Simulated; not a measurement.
# HfO2: relaxation and properties, part 2 of 3

This session takes HfO2 and sets out to relax cell and atoms.

DFT PBE, scalar-relativistic, plane waves, PAW. Earlier steps stand in the parts before.

## 3. Coarse relaxation

File input.yaml:

```yaml
crystal:
  lattice:
    - [5.21946336, 0.0, 0.0]
    - [0.0, 5.00476369, 0.0]
    - [0.0, 0.0, 5.03268505]
  atoms:
    - { symbol: Hf, position: [0.033006, 0.26747918, 0.24144035] }
    - { symbol: Hf, position: [0.466994, 0.26747918, 0.74144035] }
    - { symbol: Hf, position: [0.533006, 0.73252082, 0.24144035] }
    - { symbol: Hf, position: [0.966994, 0.73252082, 0.74144035] }
    - { symbol: O, position: [0.36787255, 0.0713546, 0.37926726] }
    - { symbol: O, position: [0.13212745, 0.0713546, 0.87926726] }
    - { symbol: O, position: [0.73394852, 0.46011695, 0.49229239] }
    - { symbol: O, position: [0.76605148, 0.46011695, 0.99229239] }
    - { symbol: O, position: [0.26605148, 0.53988305, 0.99229239] }
    - { symbol: O, position: [0.23394852, 0.53988305, 0.49229239] }
    - { symbol: O, position: [0.86787255, 0.9286454, 0.37926726] }
    - { symbol: O, position: [0.63212745, 0.9286454, 0.87926726] }
basis:
  ecutwfc: 420
kpoints:
  mp_grid: { grid: [4, 4, 4] }
hamiltonian:
  xc: pbe
scf:
  occupations: { method: gaussian, width: 0.1 }
output:
  forces: true
  stress: true
  eigenvalues: true
relax:
  adjacent_minimum: "off"
  f_tol: 0.05
  max_steps: 80
  cell: { stress_tol: 0.5 }
```

Command:

```bash
> dft run input.yaml --threads 4 --pin off --max-ram 10240MiB --backend cpu --events-out ev --progress --plain --runs-dir out
```

What it wrote:

```text
Warning: RAYON_NUM_THREADS=4 ignored (pool sized by the plan → 4); use --threads N
Engine: dft, aarch64-unknown-linux-gnu
Pseudopotentials: kind: paw
Pseudopotential: Hf, paw, valence charge 26, recommended cutoff 420 eV (normal), Hf.paw
Pseudopotential: O, paw, valence charge 6, recommended cutoff 420 eV (normal), O.paw
Functional definition: PBE
  parameter kappa = 0.804
  parameter beta = 0.06672455060314922
  exchange = pbe_x(kappa = kappa, mu = beta*pi^2/3)
  correlation = pbe_c(beta = beta)
Crystal: 12 atoms, lattice volume = 131.465 Å³
Basis set: ecut = 420 eV, 2577 PW (Γ), exchange–correlation on 72×72×72 points (8 copies of the dense FFT grid, shifted against one another)
Bands: 92, of which v1, the nominal top of the filled ones, is band 76 counted from 1 (75 counted from 0)
Symmetry: 4 space group operations
Space group: Pca21 (ITA 29), of the structure as read, at distance tolerance 5.1e-5 Å
k-points: 27 of 64 (time reversal used)
Non-local potential: Hf, projectors of the file, l = 0: 3, l = 1: 2, l = 2: 2, l = 3: 3
Non-local potential: O, projectors of the file, l = 0: 2, l = 1: 2, l = 2: 1
PAW form: soft (Blöchl's): semilocal exchange-correlation on the pseudo side does not see the compensation charge
PAW one-centre angular grid: Hf, 590 points (default); XC on 64 Gauss nodes
PAW one-centre angular grid: O, 110 points (default); XC on 64 Gauss nodes
Initial density: superposition of atomic densities (neutral atoms: chi_scale 0, normalization atom), corrected by the library's trained network
Initial wavefunctions: pseudopotential atomic-orbital guess
Functional: x = pbe(κ = 0.804, μ = 0.2195149727645171), c = pbe(β = 0.06672455060314922)
SCF iter   1: F=—  HF=-67446.244031 eV  |F-HF|=—  |Δ(HF+E_count)|=         —  Δρ=3.55e-3  dr2=1.17e-2  ethr=1.77e-3  ⟨swp⟩=5.1  Hψ=7857  notcnv=0  defer=7
preconditioner: auto → Resta (q_TF=auto, 2.795 Å⁻¹)  ε∞=5.5  [insulator: Δε(μ)=4.545 eV  Ē_g=18.272 eV  σ=0.100 eV  W_gap=1.00  n_scr=52 (ndim 8)  ℏωp=38.9 eV  f_vac=0.038  D(μ)=0.00/eV (n_scr^D=0)  ε∞_Penn≈5.5]
SCF iter   2: F=—  HF=-67446.243912 eV  |F-HF|=—  |Δ(HF+E_count)|=   1.19e-4  Δρ=1.69e-3  dr2=1.50e-3  ethr=7.67e-6  ⟨swp⟩=2.0  Hψ=4498  notcnv=0  defer=7
SCF iter   3: F=—  HF=-67446.244475 eV  |F-HF|=—  |Δ(HF+E_count)|=   5.63e-4  Δρ=7.85e-4  dr2=4.71e-4  ethr=9.85e-7  ⟨swp⟩=2.1  Hψ=3043  notcnv=0  defer=7
SCF iter   4: F=—  HF=-67446.244724 eV  |F-HF|=—  |Δ(HF+E_count)|=   2.50e-4  Δρ=1.34e-4  dr2=2.69e-5  ethr=3.10e-7  ⟨swp⟩=2.0  Hψ=3859  notcnv=0  defer=7
SCF iter   5: F=—  HF=-67446.244989 eV  |F-HF|=—  |Δ(HF+E_count)|=   2.65e-4  Δρ=8.39e-5  dr2=7.43e-6  ethr=1.77e-8  ⟨swp⟩=2.0  Hψ=4272  notcnv=0  defer=7
SCF iter   6: F=—  HF=-67446.244987 eV  |F-HF|=—  |Δ(HF+E_count)|=   2.14e-6  Δρ=2.86e-5  dr2=1.10e-6  ethr=4.89e-9  ⟨swp⟩=2.0  Hψ=3776  notcnv=0  defer=7
SCF iter   7: F=-67446.244988 eV  HF=-67446.244988 eV  |F-HF|=7.96e-9  |Δ(HF+E_count)|=   4.70e-7  Δρ=7.07e-6  dr2=7.10e-8  ethr=6.58e-11  ⟨swp⟩=8.0  Hψ=12028  notcnv=0
SCF 1 converged in 7 iterations: F = -67446.244988 eV  dr2 = 7.10e-8
relax step   1: F+E_penalty+E_count = -67446.24498754 eV  Δ(F+E_penalty+E_count) = +0.000e0 eV  max|allowed force component| = 8.950e-2 eV/Å  Δτ_max = 0.0000 Å  P = +9.757 GPa  Ω = 131.465 Å³  (7 SCF iters, dr2 threshold 1.00e-7 eV, accepted)
Crystal: 12 atoms, lattice volume = 137.382 Å³
Basis set: ecut = 420 eV, 2657 PW (Γ), exchange–correlation on 72×72×72 points (8 copies of the dense FFT grid, shifted against one another)
Initial density: handed on by an earlier stage of this run
Initial wavefunctions: those handed on with the density
iter 1 solved again at ethr=2.91e-5 eV; its pass at ethr=3.10e-3 eV (dr2=4.43e-2 eV) is discarded
SCF iter   1: F=—  HF=-67446.366798 eV  |F-HF|=—  |Δ(HF+E_count)|=         —  Δρ=6.02e-3  dr2=4.42e-2  ethr=2.91e-5  ⟨swp⟩=1.1  Hψ=10898  notcnv=0
preconditioner: auto → Resta (q_TF=auto, 2.775 Å⁻¹)  ε∞=5.4  [insulator: Δε(μ)=4.401 eV  Ē_g=18.043 eV  σ=0.100 eV  W_gap=1.00  n_scr=56 (ndim 8)  ℏωp=38.0 eV  f_vac=0.053  D(μ)=0.00/eV (n_scr^D=0)  ε∞_Penn≈5.4]
SCF iter   2: F=—  HF=-67446.356706 eV  |F-HF|=—  |Δ(HF+E_count)|=   1.01e-2  Δρ=2.57e-3  dr2=1.28e-2  ethr=2.91e-5  ⟨swp⟩=2.0  Hψ=3378  notcnv=0
SCF iter   3: F=—  HF=-67446.353791 eV  |F-HF|=—  |Δ(HF+E_count)|=   2.91e-3  Δρ=1.33e-3  dr2=3.13e-3  ethr=8.41e-6  ⟨swp⟩=2.0  Hψ=2880  notcnv=0
SCF iter   4: F=—  HF=-67446.353263 eV  |F-HF|=—  |Δ(HF+E_count)|=   5.28e-4  Δρ=3.74e-4  dr2=1.90e-4  ethr=2.06e-6  ⟨swp⟩=2.0  Hψ=4428  notcnv=0
SCF iter   5: F=—  HF=-67446.353754 eV  |F-HF|=—  |Δ(HF+E_count)|=   4.91e-4  Δρ=1.45e-4  dr2=2.98e-5  ethr=1.25e-7  ⟨swp⟩=2.0  Hψ=3992  notcnv=0
SCF iter   6: F=—  HF=-67446.353699 eV  |F-HF|=—  |Δ(HF+E_count)|=   5.47e-5  Δρ=7.04e-5  dr2=5.03e-6  ethr=1.96e-8  ⟨swp⟩=2.0  Hψ=4536  notcnv=0
SCF iter   7: F=—  HF=-67446.353704 eV  |F-HF|=—  |Δ(HF+E_count)|=   4.48e-6  Δρ=1.98e-5  dr2=4.90e-7  ethr=7.89e-10  ⟨swp⟩=6.1  Hψ=10592  notcnv=0
SCF iter   8: F=-67446.353704 eV  HF=-67446.353704 eV  |F-HF|=1.28e-7  |Δ(HF+E_count)|=   4.53e-7  Δρ=6.77e-6  dr2=4.36e-8  ethr=3.22e-10  ⟨swp⟩=5.0  Hψ=9956  notcnv=0
SCF 2 converged in 8 iterations: F = -67446.353704 eV  dr2 = 4.36e-8
relax step   2: F+E_penalty+E_count = -67446.35370428 eV  Δ(F+E_penalty+E_count) = -1.087e-1 eV  max|allowed force component| = 5.125e-2 eV/Å  Δτ_max = 0.0074 Å  P = -1.856 GPa  Ω = 137.382 Å³  energy of the carried Pulay correction = -2.992e-2 eV  (8 SCF iters, dr2 threshold 1.20e-6 eV, accepted)
Crystal: 12 atoms, lattice volume = 136.460 Å³
Basis set: ecut = 420 eV, 2641 PW (Γ), exchange–correlation on 72×72×72 points (8 copies of the dense FFT grid, shifted against one another)
iter 1 solved again at ethr=8.69e-7 eV; its pass at ethr=3.10e-3 eV (dr2=1.32e-3 eV) is discarded
SCF iter   1: F=—  HF=-67446.364756 eV  |F-HF|=—  |Δ(HF+E_count)|=         —  Δρ=9.80e-4  dr2=1.10e-3  ethr=8.69e-7  ⟨swp⟩=2.0  Hψ=10833  notcnv=0
preconditioner: auto → Resta (q_TF=auto, 2.778 Å⁻¹)  ε∞=5.4  [insulator: Δε(μ)=4.383 eV  Ē_g=18.103 eV  σ=0.100 eV  W_gap=1.00  n_scr=56 (ndim 8)  ℏωp=38.1 eV  f_vac=0.042  D(μ)=0.00/eV (n_scr^D=0)  ε∞_Penn≈5.4]
SCF iter   2: F=—  HF=-67446.364771 eV  |F-HF|=—  |Δ(HF+E_count)|=   1.45e-5  Δρ=4.47e-4  dr2=3.36e-4  ethr=7.21e-7  ⟨swp⟩=2.0  Hψ=3132  notcnv=0
SCF iter   3: F=—  HF=-67446.364695 eV  |F-HF|=—  |Δ(HF+E_count)|=   7.59e-5  Δρ=2.14e-4  dr2=7.57e-5  ethr=2.21e-7  ⟨swp⟩=3.0  Hψ=4824  notcnv=0
SCF iter   4: F=—  HF=-67446.364679 eV  |F-HF|=—  |Δ(HF+E_count)|=   1.61e-5  Δρ=6.88e-5  dr2=7.18e-6  ethr=4.98e-8  ⟨swp⟩=2.0  Hψ=4430  notcnv=0
SCF iter   5: F=—  HF=-67446.364682 eV  |F-HF|=—  |Δ(HF+E_count)|=   3.46e-6  Δρ=3.16e-5  dr2=1.27e-6  ethr=4.72e-9  ⟨swp⟩=2.0  Hψ=3909  notcnv=0
SCF iter   6: F=-67446.364682 eV  HF=-67446.364682 eV  |F-HF|=4.65e-8  |Δ(HF+E_count)|=   1.19e-7  Δρ=1.24e-5  dr2=1.71e-7  ethr=7.89e-10  ⟨swp⟩=5.1  Hψ=10268  notcnv=0
SCF 3 converged in 6 iterations: F = -67446.364682 eV  dr2 = 1.71e-7
relax step   3: F+E_penalty+E_count = -67446.36468227 eV  Δ(F+E_penalty+E_count) = -1.098e-2 eV  max|allowed force component| = 3.573e-2 eV/Å  Δτ_max = 0.0049 Å  P = -0.142 GPa  Ω = 136.460 Å³  energy of the carried Pulay correction = -2.535e-2 eV  (6 SCF iters, dr2 threshold 1.20e-6 eV, accepted)
Initial wavefunctions: pseudopotential atomic-orbital guess (no wavefunctions were taken with the density)
iter 1 solved again at ethr=1.70e-7 eV; its pass at ethr=3.10e-3 eV (dr2=2.58e-4 eV) is discarded
SCF iter   1: F=—  HF=-67446.394943 eV  |F-HF|=—  |Δ(HF+E_count)|=         —  Δρ=4.44e-4  dr2=3.54e-5  ethr=1.70e-7  ⟨swp⟩=3.1  Hψ=14100  notcnv=0
preconditioner: auto → Resta (q_TF=auto, 2.778 Å⁻¹)  ε∞=5.4  [insulator: Δε(μ)=4.388 eV  Ē_g=18.100 eV  σ=0.100 eV  W_gap=1.00  n_scr=56 (ndim 8)  ℏωp=38.1 eV  f_vac=0.043  D(μ)=0.00/eV (n_scr^D=0)  ε∞_Penn≈5.4]
SCF iter   2: F=—  HF=-67446.395492 eV  |F-HF|=—  |Δ(HF+E_count)|=   5.48e-4  Δρ=2.19e-4  dr2=1.23e-5  ethr=2.33e-8  ⟨swp⟩=2.0  Hψ=4307  notcnv=0
SCF iter   3: F=—  HF=-67446.395576 eV  |F-HF|=—  |Δ(HF+E_count)|=   8.41e-5  Δρ=1.06e-4  dr2=1.95e-6  ethr=8.08e-9  ⟨swp⟩=2.0  Hψ=3639  notcnv=0
SCF iter   4: F=—  HF=-67446.395599 eV  |F-HF|=—  |Δ(HF+E_count)|=   2.37e-5  Δρ=9.39e-6  dr2=7.54e-8  ethr=1.28e-9  ⟨swp⟩=2.0  Hψ=4104  notcnv=0
SCF iter   5: F=-67446.395599 eV  HF=-67446.395599 eV  |F-HF|=2.13e-8  |Δ(HF+E_count)|=   5.12e-8  Δρ=3.05e-6  dr2=5.73e-9  ethr=7.89e-12  ⟨swp⟩=6.0  Hψ=10644  notcnv=0
SCF 4 converged in 5 iterations: F = -67446.395599 eV  dr2 = 5.73e-9
relax step   4: F+E_penalty+E_count = -67446.39559945 eV  Δ(F+E_penalty+E_count) = -3.092e-2 eV  max|allowed force component| = 3.426e-2 eV/Å  Δτ_max = 0.0000 Å  P = +0.237 GPa  Ω = 136.460 Å³  stress off target by 3.91e-1 GPa  SCF on the basis re-selected at this cell (its energy is not comparable with the rows above)  (5 SCF iters)
basis re-selected at this cell: Δ(F+E_penalty+E_count) = -3.092e-2 eV, ΔP = +0.379 GPa vs the last step (what re-selecting the basis moved, of the pressure what is left beyond the Pulay correction that the steps carried, after the strain that the cell walked since its last selection, with what the two solves' SCF thresholds leave and, on support functions, any second-order correction that the steps lacked; it is no measure of the basis error at this ecutwfc). This SCF's stress stands 3.91e-1 GPa from its target on what of the cell is left free (relax.cell.stress_tol is 5.00e-1 GPa) and its largest allowed force component is 3.43e-2 eV/Å (relax.f_tol is 5.00e-2 eV/Å): within both
SCF converged after 5 iterations
Free energy (F): -67446.395599 eV
Harris-Foulkes:  -67446.395599 eV  (|F-HF|=2.13e-8)
Internal energy: -67446.395599 eV  (E = F + TS)
E sigma→0 (E₀):  -67446.395599 eV
Fermi energy:    16.731168 eV
--- Per-component energies (eV) ---
  E_band       = 57.816768
  E_kinetic    = 3083.945980
  E_local      = -23780.845917  (includes V_loc(G=0)·N_el)
  E_nonlocal   = -4588.595346
  E_hartree    = 10872.242907
  E_xc         = -1790.131613
  E_vxc        = -1817.873874  (∫ρ·V_xc dr)
  E_paw        = -28972.378849  (= ΣΔE_a)
  E_vpaw       = 5416.677604  (= ΣTr[D̂ρ^β])
  E_aug_tail   = 0.019770  (compensation charges beyond the density's cutoff)
  E_ewald      = -22270.652531
  E_smearing   = -0.000000  (= −TS)
  E_closure    = -0.000000  (closes the sum)
  Σ components = -67446.395599   (vs F -67446.395599, Δ=0.00e0)
--- Forces (eV/Å), atoms counted from 1 ---
  atom   1  Hf     0.00667219    -0.01586760    -0.00796334
  atom   2  Hf    -0.00667219    -0.01586760    -0.00796334
  atom   3  Hf     0.00667219     0.01586760    -0.00796334
  atom   4  Hf    -0.00667219     0.01586760    -0.00796334
  atom   5  O      0.00570932     0.00658791     0.02321399
  atom   6  O     -0.00570932     0.00658791     0.02321399
  atom   7  O     -0.03425873     0.02567939    -0.01526464
  atom   8  O      0.03425873     0.02567939    -0.01526464
  atom   9  O      0.03425873    -0.02567939    -0.01526464
  atom  10  O     -0.03425873    -0.02567939    -0.01526464
  atom  11  O      0.00570932    -0.00658791     0.02321399
  atom  12  O     -0.00570932    -0.00658791     0.02321399
  max |Σ_I F_I| component: 5.59e-5 eV/Å
--- Stress (GPa, compression-positive) ---
        0.259660       0.000000       0.000000
        0.000000       0.059805       0.000000
        0.000000       0.000000       0.391277
  P = ⅓ Tr σ = 0.2369 GPa (2.369 kbar)
--- Band table (eV; the first three rows and the last of 27) ---
  k-point 0: bands = ["-45.9797", "-45.9627", "-45.9624", "-45.9608", "-14.9976", "-14.9718", "-14.9690", "-14.7395", "-14.7036", "-14.6829", "-14.6696", "-14.6640", "-14.6575", "-14.5608", "-14.5560", "-14.5523", "-3.5538", "-2.2211", "-2.0164", "-1.9997", "-1.5670", "-1.4796", "-1.3984", "-1.3645", "4.1349", "4.1375", "4.1412", "4.1424", "4.1448", "4.1466", "4.1487", "4.1496", "4.1508", "4.1530", "4.1555", "4.1573", "4.1595", "4.1632", "4.1653", "4.1670", "4.1700", "4.1712", "4.1722", "4.1759", "4.1838", "4.1848", "4.1848", "4.1891", "4.2064", "4.2200", "4.2207", "4.2931", "9.1091", "9.1929", "9.3152", "9.9818", "10.1280", "10.1965", "11.4228", "11.4895", "11.5125", "11.5232", "12.0310", "12.3043", "12.4339", "12.6259", "12.7336", "12.9193", "13.1286", "13.3113", "13.4195", "13.6023", "13.8565", "14.3528", "14.4605", "14.5391", "19.3837", "19.6191", "19.7343", "20.1146", "20.2266", "20.3321", "20.3577", "20.4698", "20.7361", "21.1505", "21.6943", "21.7239", "21.9389", "21.9562", "22.6772", "22.7638"]
  k-point 1: bands = ["-45.9769", "-45.9635", "-45.9626", "-45.9624", "-14.9452", "-14.9448", "-14.9316", "-14.7897", "-14.7098", "-14.6923", "-14.6843", "-14.6717", "-14.6303", "-14.5995", "-14.5757", "-14.5670", "-3.3100", "-2.1845", "-2.1437", "-2.0292", "-1.6548", "-1.4644", "-1.4272", "-1.4047", "4.1319", "4.1363", "4.1401", "4.1423", "4.1428", "4.1473", "4.1480", "4.1499", "4.1535", "4.1539", "4.1561", "4.1576", "4.1588", "4.1621", "4.1648", "4.1661", "4.1714", "4.1733", "4.1770", "4.1778", "4.1826", "4.1838", "4.1869", "4.1870", "4.2052", "4.2178", "4.2233", "4.2762", "9.2331", "9.3963", "9.6997", "10.0487", "10.3031", "10.6592", "10.9709", "11.0900", "11.3189", "11.6774", "11.7030", "12.3471", "12.3598", "12.4582", "12.6722", "12.9770", "13.0990", "13.2062", "13.4829", "13.5304", "13.7554", "14.2758", "14.3680", "14.4034", "19.1977", "19.5585", "19.6223", "20.0095", "20.2698", "20.3955", "20.4680", "20.5580", "21.2784", "21.4732", "21.7844", "21.8246", "21.9125", "22.0899", "22.6265", "22.9638"]
  k-point 2: bands = ["-45.9702", "-45.9702", "-45.9625", "-45.9625", "-14.8778", "-14.8778", "-14.8556", "-14.8556", "-14.7659", "-14.7659", "-14.6757", "-14.6757", "-14.6070", "-14.6070", "-14.5975", "-14.5975", "-2.7110", "-2.7110", "-2.1031", "-2.1031", "-1.5733", "-1.5733", "-1.4304", "-1.4304", "4.1315", "4.1315", "4.1411", "4.1411", "4.1428", "4.1428", "4.1472", "4.1472", "4.1570", "4.1570", "4.1586", "4.1586", "4.1643", "4.1643", "4.1647", "4.1647", "4.1720", "4.1720", "4.1753", "4.1753", "4.1806", "4.1806", "4.1924", "4.1924", "4.2109", "4.2109", "4.2411", "4.2411", "9.5287", "9.5287", "10.3254", "10.3254", "10.5688", "10.5688", "10.9435", "10.9435", "11.0782", "11.0782", "12.0615", "12.0615", "12.1236", "12.1236", "12.7002", "12.7002", "12.8883", "12.8883", "13.6101", "13.6101", "14.1886", "14.1886", "14.2829", "14.2829", "19.0980", "19.0980", "19.7285", "19.7285", "20.4864", "20.4864", "20.5786", "20.5786", "21.7994", "21.7994", "21.8202", "21.8202", "22.2709", "22.2709", "23.2982", "23.2982"]
  k-point 26: bands = ["-45.9664", "-45.9664", "-45.9664", "-45.9664", "-14.9737", "-14.9737", "-14.9737", "-14.9737", "-14.6200", "-14.6200", "-14.6200", "-14.6200", "-14.5932", "-14.5932", "-14.5932", "-14.5932", "-2.4795", "-2.4795", "-2.4795", "-2.4795", "-1.4398", "-1.4398", "-1.4398", "-1.4398", "4.1360", "4.1360", "4.1360", "4.1360", "4.1493", "4.1493", "4.1493", "4.1493", "4.1578", "4.1578", "4.1578", "4.1578", "4.1621", "4.1621", "4.1621", "4.1621", "4.1747", "4.1747", "4.1747", "4.1747", "4.1874", "4.1874", "4.1874", "4.1874", "4.2146", "4.2146", "4.2146", "4.2146", "10.3005", "10.3005", "10.3005", "10.3005", "10.7414", "10.7414", "10.7414", "10.7414", "11.6997", "11.6997", "11.6997", "11.6997", "12.4331", "12.4331", "12.4331", "12.4331", "13.0680", "13.0680", "13.0680", "13.0680", "13.7227", "13.7227", "13.7227", "13.7227", "19.1455", "19.1455", "19.1455", "19.1455", "20.3391", "20.3391", "20.3391", "20.3391", "21.3503", "21.3503", "21.3503", "21.3503", "23.0065", "23.0065", "23.0065", "23.0065"]
--- Relaxed structure (3 steps of the walk, 3 accepted, 1 SCFs on fresh bases) ---
  F+E_penalty+E_count = -67446.39559945 eV   max|allowed force component| = 3.426e-2 eV/Å   (the final SCF, on the basis selected at the relaxed cell)
  cell:  # Å, volume = 136.4599 Å³
    - [5.285940989024959, 0.0, 0.0]
    - [0.0, 5.067558248421618, 0.0]
    - [0.0, 0.0, 5.094292063006042]
  atoms:
    - { symbol: Hf, position: [0.032974379483060354, 0.2669766249592284, 0.2413516036129375] }
    - { symbol: Hf, position: [0.4670256205169396, 0.2669766249592284, 0.7413516036129375] }
    - { symbol: Hf, position: [0.5329743794830605, 0.7330233750407715, 0.2413516036129375] }
    - { symbol: Hf, position: [0.9670256205169396, 0.7330233750407715, 0.7413516036129375] }
    - { symbol: O, position: [0.36694822649261577, 0.06995733399631557, 0.3802731110461528] }
    - { symbol: O, position: [0.13305177350738426, 0.06995733399631557, 0.8802731110461526] }
    - { symbol: O, position: [0.7326814997716666, 0.46075146710847925, 0.49137528534090974] }
    - { symbol: O, position: [0.7673185002283331, 0.46075146710847925, 0.9913752853409098] }
    - { symbol: O, position: [0.2673185002283334, 0.5392485328915209, 0.9913752853409098] }
    - { symbol: O, position: [0.2326814997716666, 0.5392485328915209, 0.49137528534090974] }
    - { symbol: O, position: [0.8669482264926158, 0.9300426660036843, 0.3802731110461528] }
    - { symbol: O, position: [0.6330517735073843, 0.9300426660036843, 0.8802731110461526] }
```

It took 44 s on 4 threads of Arm Neoverse V1, shared host; peak memory 0.7 GiB.

The steps of the relaxation:

```csv
step,E - E(step 1) (eV/cell),largest force component (eV/Å),pressure (GPa),volume (Å³)
1,0.0000,0.0895,9.76,131.46
2,-0.1087,0.0512,-1.86,137.38
3,-0.1197,0.0357,-0.14,136.46
4,-0.1506,0.0343,0.24,136.46
```

Step 1 is the start. Step 4 repeats the geometry before it on a plane-wave basis chosen anew for that cell, so its energy need not be comparable with the rows above.

|  | before | after | change |
| --- | --- | --- | --- |
| a (Å) | 5.219 | 5.286 | +1.3 % |
| b (Å) | 5.005 | 5.068 | +1.3 % |
| c (Å) | 5.033 | 5.094 | +1.2 % |
| volume (Å³/atom) | 10.96 | 11.37 | +3.8 % |
| shortest distance (Å) | 2.025 | 2.046 | +1.1 % |
| space group (0.01 Å) | Pca2_1 | Pca2_1 | same |

Forces and stress were held to the start's 4 operations: a distortion of lower symmetry was not tested.

(Part 2 of 3 ends here.)
